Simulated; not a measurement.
Debugging a band structure of Sb3Pb, space group P6_3/mmc (Python API).

`sb3pb_bands.py`
```python
# -*- coding: utf-8 -*-
"""Band structure of Sb3Pb."""

import itertools
import logging
import sys

import dft as az
from ase.data import atomic_numbers
import numpy as np
import spglib

logging.basicConfig(stream=sys.stdout, format="%(levelname)s:%(name)s:%(message)s")
log = logging.getLogger("calc")
log.setLevel(logging.INFO)

lattice = az.Lattice.of(
    (6.771134, 0.0, 0.0),
    (-3.385567, 5.863974, 0.0),
    (0.0, 0.0, 5.84229),
)
sites = [
    ("Sb", (0.322696, 0.161348, 0.75)),
    ("Sb", (0.838652, 0.161348, 0.75)),
    ("Sb", (0.838652, 0.677304, 0.75)),
    ("Sb", (0.677304, 0.838652, 0.25)),
    ("Sb", (0.161348, 0.838652, 0.25)),
    ("Sb", (0.161348, 0.322696, 0.25)),
    ("Pb", (2 / 3, 1 / 3, 0.25)),
    ("Pb", (1 / 3, 2 / 3, 0.75)),
]
structure = az.Crystal(lattice=lattice)
for symbol, position in sites:
    structure = structure.atom(symbol, position)

# vertices of the path, as fractions of the reciprocal vectors
path = [
    ("G", (0.0, 0.0, 0.0)),
    ("M", (0.5, 0.0, 0.0)),
    ("K", (0.33333, 0.33333, 0.0)),
    ("G", (0.0, 0.0, 0.0)),
    ("A", (0.0, 0.0, 0.5)),
]
model = (
    structure.calculation()
    .functional("r2scan", dispersion="d3bj")
    .kpoints(spacing=0.52)
    .occupations("Fixed")
    .scf(lower_state_search="light", algorithm="density_mixing")
    .band_structure([point for _, point in path], intervals=10)
    .scf(extra_bands=8)
    .density()
)
res = model.run(threads=1, pin="off")
summary = res.report

n_atoms = len(summary["lattice"]["sites"])
print("F =", round(summary["free_energy_ev"], 4), "eV for", n_atoms, "atoms")
print("E(sigma -> 0) =", round(summary["energy_sigma0_ev"], 4), "eV, TS =", round(summary["entropy_ts_ev"], 5), "eV")
print("closed by", summary["closed_by"], "after", summary["n_iterations"], "iterations")

# valence electrons inside a sphere about each atom
rho = res.density()
total = sum(channel.density_e_per_ang3 for channel in rho.channels[:2])
grid_cell = np.asarray(rho.fft_grid_basis) @ res.lattice.cell_ang
mesh = np.stack(np.meshgrid(*[np.arange(n) / n for n in rho.dims], indexing="ij"), axis=-1)
for site in res.lattice.sites:
    offset = mesh - site.position_ang @ np.linalg.inv(grid_cell)
    offset -= offset.round()
    distance = np.min([np.linalg.norm((offset + shift) @ grid_cell, axis=-1) for shift in itertools.product((-1, 0, 1), repeat=3)], axis=0)
    inside = [total[distance < radius].sum() * rho.cell_volume_ang3 / total.size for radius in (0.8, 1.0, 1.2)]
    print(site.symbol, "electrons within 0.8, 1.0, 1.2 A:", np.round(inside, 2))

spg_cell = (res.lattice.cell_ang, [s.position_frac for s in res.lattice.sites], [atomic_numbers[s.symbol] for s in res.lattice.sites])
# space group as spglib finds it
found = spglib.get_symmetry_dataset(spg_cell, symprec=1e-3)
print(found.international, found.number, "point group", found.pointgroup)
for site, letter, group in zip(res.lattice.sites, found.wyckoffs, found.site_symmetry_symbols):
    log.info(f"  {site.symbol:2s} Wyckoff {letter}  site symmetry {group}")

bands = res.band_structure()
fermi = bands.fermi_energy_ev
log.info(f"zero of the bands: {fermi:.3f} eV, the Fermi level found on the SCF mesh")
for spin, channel in enumerate(bands.channels):
    print("channel", spin, "- computed levels within 6 eV of the Fermi level")
    for i, (label, _) in enumerate(path):
        levels = channel.eigenvalues_ev[i * 10] - fermi
        print(f"  {label:3s}", " ".join(f"{e:7.3f}" for e in levels if abs(e) < 6))
```

```console
$ python sb3pb_bands.py
DeckWarning: basis.ecutwfc = 500 eV, auto-derived from the records' recommended cutoffs: set by Sb (their level for a meta-GGA)
DeckWarning: the engine holds no damping parameters fitted to this dispersion correction and functional, so the run takes those fitted to r2scan beside the three-body term, which d3bj leaves out (hamiltonian.dispersion, under Limitations)
RunWarning: iter 1: σ=0 fill of 59 bands saw a band overlap (occupied 11.9473 eV > unoccupied 10.4247 eV) — on an unconverged iterate often a transient of an unconverged empty band; one that stands at the close is told there (band_overlap_at_count); if the run fails to converge, the spectrum is likely genuinely [...]
RunWarning: a fill by count may have filled part of one level: at k-index 0 the highest filled band, 11.122163 eV, and the lowest empty band, 11.122163 eV, stand 5.898e-13 eV apart, within the solve's uncertainty, 3.162e-4 eV. If they are one level, whatever splits it, however little, can move the result. A smearing [...]
RunWarning: the bands overlap at the fill by count (59 filled at each k-point of a channel): the highest filled level, 11.971305 eV at k-index 1, stands 1.5146 eV over the lowest empty one, 10.456710 eV at k-index 5, so that a fill of the lowest levels lies lower and no gap is reported. A metal, or a carrier in a [...]
F = -62835.2261 eV for 8 atoms
E(sigma -> 0) = -62835.2261 eV, TS = 0.0 eV
closed by deck_thresholds after 7 iterations
Sb electrons within 0.8, 1.0, 1.2 A: [ 9.29 10.79 11.98]
Sb electrons within 0.8, 1.0, 1.2 A: [ 9.29 10.79 11.98]
Sb electrons within 0.8, 1.0, 1.2 A: [ 9.29 10.79 11.98]
Sb electrons within 0.8, 1.0, 1.2 A: [ 9.29 10.79 11.98]
Sb electrons within 0.8, 1.0, 1.2 A: [ 9.29 10.79 11.98]
Sb electrons within 0.8, 1.0, 1.2 A: [ 9.29 10.79 11.98]
Pb electrons within 0.8, 1.0, 1.2 A: [ 7.57  9.6  10.95]
Pb electrons within 0.8, 1.0, 1.2 A: [ 7.57  9.6  10.95]
P6_3/mmc 194 point group 6/mmm
INFO:calc:  Sb Wyckoff h  site symmetry mm2
INFO:calc:  Sb Wyckoff h  site symmetry mm2
INFO:calc:  Sb Wyckoff h  site symmetry mm2
INFO:calc:  Sb Wyckoff h  site symmetry mm2
INFO:calc:  Sb Wyckoff h  site symmetry mm2
INFO:calc:  Sb Wyckoff h  site symmetry mm2
INFO:calc:  Pb Wyckoff d  site symmetry -6m2
INFO:calc:  Pb Wyckoff d  site symmetry -6m2
INFO:calc:zero of the bands: 11.971 eV, the Fermi level found on the SCF mesh
channel 0 - computed levels within 6 eV of the Fermi level
  G    -5.545  -5.545  -5.489  -4.836  -4.213  -4.213  -3.410  -3.410  -2.091  -0.849  -0.849  -0.495  -0.491   0.255   0.255   2.215   2.546   2.546
  M    -5.823  -5.319  -4.474  -4.354  -4.211  -3.866  -3.650  -2.926  -2.629  -2.412  -1.852  -1.495  -0.748  -0.236   0.079   0.146   0.742   0.919   0.959
  K    -5.615  -5.169  -4.934  -4.934  -3.391  -3.391  -2.880  -2.723  -2.722  -2.030  -1.586  -1.388  -1.388  -1.209  -1.209   0.452   0.452   1.774   2.037
  G    -5.545  -5.545  -5.489  -4.836  -4.213  -4.213  -3.410  -3.410  -2.091  -0.849  -0.849  -0.495  -0.491   0.255   0.255   2.215   2.546   2.546
  A    -2.375  -2.375   0.182   0.182   0.182   0.182   0.572   0.572   1.289   1.289   1.289   1.289   1.565
```
(Warnings from the package without file and line, shortened.)

No error stopped it. What is wrong with the input all the same?

The fault: fixed occupations, though the bands overlap at this level of theory. Mended:

```diff
--- before
+++ after
@@ -47,3 +47,3 @@
     .kpoints(spacing=0.52)
-    .occupations("Fixed")
+    .occupations("fermi_dirac", width=0.05)
     .scf(lower_state_search="light", algorithm="density_mixing")
```

After the fix:

`python sb3pb_bands.py` gives:
```text
DeckWarning: basis.ecutwfc = 500 eV, auto-derived from the records' recommended cutoffs: set by Sb (their level for a meta-GGA)
DeckWarning: the engine holds no damping parameters fitted to this dispersion correction and functional, so the run takes those fitted to r2scan beside the three-body term, which d3bj leaves out (hamiltonian.dispersion, under Limitations)
F = -62835.8389 eV for 8 atoms
E(sigma -> 0) = -62835.8061 eV, TS = 0.06566 eV
closed by deck_thresholds after 7 iterations
Sb electrons within 0.8, 1.0, 1.2 A: [ 9.29 10.79 11.98]
Sb electrons within 0.8, 1.0, 1.2 A: [ 9.29 10.79 11.98]
Sb electrons within 0.8, 1.0, 1.2 A: [ 9.29 10.79 11.98]
Sb electrons within 0.8, 1.0, 1.2 A: [ 9.29 10.79 11.98]
Sb electrons within 0.8, 1.0, 1.2 A: [ 9.29 10.79 11.98]
Sb electrons within 0.8, 1.0, 1.2 A: [ 9.29 10.79 11.98]
Pb electrons within 0.8, 1.0, 1.2 A: [ 7.57  9.6  10.97]
Pb electrons within 0.8, 1.0, 1.2 A: [ 7.57  9.6  10.97]
P6_3/mmc 194 point group 6/mmm
INFO:calc:  Sb Wyckoff h  site symmetry mm2
INFO:calc:  Sb Wyckoff h  site symmetry mm2
INFO:calc:  Sb Wyckoff h  site symmetry mm2
INFO:calc:  Sb Wyckoff h  site symmetry mm2
INFO:calc:  Sb Wyckoff h  site symmetry mm2
INFO:calc:  Sb Wyckoff h  site symmetry mm2
INFO:calc:  Pb Wyckoff d  site symmetry -6m2
INFO:calc:  Pb Wyckoff d  site symmetry -6m2
INFO:calc:zero of the bands: 10.739 eV, the Fermi level found on the SCF mesh
channel 0 - computed levels within 6 eV of the Fermi level
  G    -5.548  -4.334  -4.334  -4.243  -3.591  -3.002  -3.002  -2.209  -2.209  -0.829   0.357   0.357   0.704   0.770   1.498   1.498   3.406   3.780   3.780
  M    -4.611  -4.099  -3.250  -3.109  -3.000  -2.655  -2.447  -1.686  -1.411  -1.179  -0.641  -0.268   0.460   1.001   1.281   1.372   1.991   2.140   2.200
  K    -4.406  -3.939  -3.714  -3.714  -2.174  -2.174  -1.642  -1.508  -1.507  -0.805  -0.361  -0.165  -0.165   0.016   0.016   1.673   1.673   2.996   3.274
  G    -5.548  -4.334  -4.334  -4.243  -3.591  -3.002  -3.002  -2.209  -2.209  -0.829   0.357   0.357   0.704   0.770   1.498   1.498   3.406   3.780   3.780
  A    -5.155  -5.155  -4.859  -4.859  -4.859  -4.859  -1.156  -1.156   1.385   1.385   1.385   1.385   1.767   1.767   2.531   2.531   2.531   2.531   2.849
```
(Warnings from the package without file and line.)

Reading the output:
- These settings explore the input space; cutoff and mesh may be short of convergence.
- The computed bands are complete only to about 2.3 eV above the Fermi level.
- Dispersion corrections can be off by several per cent in the lattices of metals, and by several GPa in the pressure at a fixed cell.
- For a metal this k-point mesh is coarse: on a finer one energies can move by several to tens of meV an atom and pressures by half a GPa or more, differences at one mesh by less.
- The fields are valence quantities on the plane-wave grid; their values near the nuclei depend on the potentials.
- This cell is a computed structure, which may not be the phase found in nature.
- Levels are Kohn-Sham eigenvalues on this mesh, without spin-orbit coupling.
- Processor time in the engine: 29 s on 1 thread of Intel(R) Xeon(R) Processor @ 2.30GHz, with other jobs on the host, peak memory 1.2 GiB.

(A comment or docstring line of the script was reworded after the run, the code is as it ran.)
